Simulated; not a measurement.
# CH4AlBrO: Born-Oppenheimer dynamics

Aim: follow CH4AlBrO for 50 steps at constant energy (700 K) and see how far bonds stretch and how energy moves between motion and potential.

The runs use an electronic-structure code, Gaussian basis; revPBE/def2-SVP.

### Step 1. The geometry

The geometry comes from an earlier relaxation with PBE0-D4 in a triple-zeta def2 set; it is a stationary point, not always the lowest conformer.

SMILES `[CH3][Al]([OH])[Br]`, 8 atoms, charge 0, spin multiplicity 1.

Atoms are counted from 1 here; the program's logs count them from 0.

Bond lengths: C1–Al2 1.930 Å, C1–H5 1.093 Å, C1–H6 1.092 Å, C1–H7 1.093 Å, Al2–O3 1.689 Å, Al2–Br4 2.266 Å, O3–H8 0.956 Å. Angles: Al2–C1–H5 110.8°, Al2–C1–H6 111.3°, Al2–C1–H7 110.8°, H5–C1–H6 108.5°, H5–C1–H7 106.9°, H6–C1–H7 108.5°, C1–Al2–O3 120.9°, C1–Al2–Br4 121.3°, O3–Al2–Br4 117.8°, Al2–O3–H8 123.2°.

### Step 2. The run

in.yaml

```yaml
crystal:
  periodic: [false, false, false]
  atoms:
    - {symbol: C, position_ang: [0.042769, 1.297718, -0.084415]}
    - {symbol: Al, position_ang: [-0.087690, -0.627205, -0.128493]}
    - {symbol: O, position_ang: [0.530748, -1.567245, 1.131115]}
    - {symbol: Br, position_ang: [-1.071527, -1.701991, -1.863941]}
    - {symbol: H, position_ang: [-0.949644, 1.754608, -0.128842]}
    - {symbol: H, position_ang: [0.541668, 1.640920, 0.824089]}
    - {symbol: H, position_ang: [0.601921, 1.668194, -0.947992]}
    - {symbol: H, position_ang: [0.484057, -2.522100, 1.142780]}
basis:
  gaussian: {orbitals: def2-SVP}
hamiltonian: {xc: {name: revPBE}}
md: {timestep: 0.5 fs, n_steps: 50, ensemble: nve, temperature: 700, initial_velocities: maxwell_boltzmann, seed: 742}
```

On the command line:

```console
dft run in.yaml --threads 4 --pin off --events-out ev --progress --plain --max-ram 10444MiB
```

The program printed (excerpt; [...] marks lines left out):

```text
Functional definition: revPBE
  name "revPBE"
  cite "Zhang & Yang, Phys. Rev. Lett. 80, 890 (1998) doi:10.1103/PhysRevLett.80.890"
  cite "Perdew, Burke & Ernzerhof, Phys. Rev. Lett. 77, 3865 (1996) doi:10.1103/PhysRevLett.77.3865"
[...]
1071 factors; their error is unknown
[...]
mean field -79774.64768612 eV, -2931.6642292667 hartree, gradient 6.3e-5 eV, S^2 0.000000; 0 other end points of the search recorded, 0 dependent functions left out
[...]
reference -79774.64773157 eV, -2931.6642309368 hartree; 33, 33 occupied and 65, 65 virtual orbitals, 1071 factors
md step     0: t =     0.00 fs  T =   700.0 K  F+E_penalty+E_count = -79774.64768612 eV  E_kin = 0.542892 eV  conserved = -79774.10479413 eV  (26 SCF iters)
[...]
md step    12: t =     6.00 fs  T =   352.9 K  F+E_penalty+E_count = -79774.37555829 eV  E_kin = 0.273700 eV  conserved = -79774.10185793 eV  (30 SCF iters)
[...]
md step    24: t =    12.00 fs  T =   459.6 K  F+E_penalty+E_count = -79774.46078475 eV  E_kin = 0.356429 eV  conserved = -79774.10435608 eV  (29 SCF iters)
[...]
md step    36: t =    18.00 fs  T =   508.9 K  F+E_penalty+E_count = -79774.49826919 eV  E_kin = 0.394713 eV  conserved = -79774.10355657 eV  (29 SCF iters)
[...]
md step    48: t =    24.00 fs  T =   454.9 K  F+E_penalty+E_count = -79774.45479776 eV  E_kin = 0.352812 eV  conserved = -79774.10198590 eV  (31 SCF iters)
[...]
md step    49: t =    24.50 fs  T =   462.1 K  F+E_penalty+E_count = -79774.46065016 eV  E_kin = 0.358400 eV  conserved = -79774.10225040 eV  (31 SCF iters)
[...]
md step    50: t =    25.00 fs  T =   473.5 K  F+E_penalty+E_count = -79774.46999160 eV  E_kin = 0.367264 eV  conserved = -79774.10272807 eV  (28 SCF iters)
Total energy: -79774.47003741 eV, -2931.6577007968 hartree
Atom 0 at     0.114760     1.289227    -0.028563 Å, force    -1.516169     1.432316    -0.602287 eV/Å
Atom 1 at    -0.155994    -0.618774    -0.157792 Å, force     1.249092    -0.944374     1.842363 eV/Å
Atom 2 at     0.588528    -1.525568     1.230461 Å, force    -0.902763    -0.692501    -1.071832 eV/Å
Atom 3 at    -1.073889    -1.713067    -1.888309 Å, force    -0.297956    -0.267083    -0.404167 eV/Å
Atom 4 at    -0.776927     1.784677     0.528540 Å, force     1.005614    -0.579324    -0.651172 eV/Å
Atom 5 at     1.011286     1.551263     0.535356 Å, force     0.513628     0.003702     0.382561 eV/Å
Atom 6 at     0.185185     1.821151    -1.037862 Å, force    -0.127900    -0.503993     0.802136 eV/Å
Atom 7 at     0.499087    -2.523473     1.337589 Å, force     0.076454     1.551257    -0.297602 eV/Å
Dipole moment:    -0.048499     0.034180     0.061879 e Å
```

Run time: 36 s. Hardware: 4 threads of Arm Neoverse V2, shared host.

### Step 3. Frames and traces

One row in 4; energies are counted from the first frame:

```tsv
time (fs)	T (K)	potential (meV)	conserved (meV)	Al2–O3 (Å)
0.0	700	0.0	0.00	1.689
2.0	500	158.2	3.38	1.666
4.0	435	207.4	1.83	1.645
6.0	353	272.1	2.94	1.634
8.0	385	245.7	1.22	1.637
10.0	278	330.9	3.91	1.651
12.0	460	186.9	0.44	1.669
14.0	377	253.6	3.08	1.693
16.0	429	212.5	2.55	1.722
18.0	509	149.4	1.24	1.754
20.0	452	194.9	2.61	1.780
22.0	500	156.7	1.80	1.798
24.0	455	192.9	2.81	1.812
```

Positions (Å) and forces (eV/Å) at 25.0 fs:

```xyz
8

C     0.115    1.289   -0.029   -1.516    1.432   -0.602
Al   -0.156   -0.619   -0.158    1.249   -0.944    1.842
O     0.589   -1.526    1.230   -0.903   -0.693   -1.072
Br   -1.074   -1.713   -1.888   -0.298   -0.267   -0.404
H    -0.777    1.785    0.529    1.006   -0.579   -0.651
H     1.011    1.551    0.535    0.514    0.004    0.383
H     0.185    1.821   -1.038   -0.128   -0.504    0.802
H     0.499   -2.523    1.338    0.076    1.551   -0.298
```

### Step 4. Summary of results

| quantity | value |
| --- | --- |
| length | 50 steps of 0.5 fs |
| temperature, first and last frame | 700, 474 K |
| temperature, second half | mean 456 K, from 357 to 525 K |
| swing of the potential | 331 meV |
| largest change of the conserved energy | 3.91 meV |
| range of Al2–O3 | 1.634 to 1.818 Å |

**Reading.** The temperature starts at 700 K and ranges from 278 to 700 K; in so small a system it swings widely. The conserved energy moves by 3.91 meV, 1.2 % of the potential's swing, so the step is short enough for this stretch. Al2–O3 swings most, by 0.18 Å; no bond breaks. A run of 25 fs gives no averages.
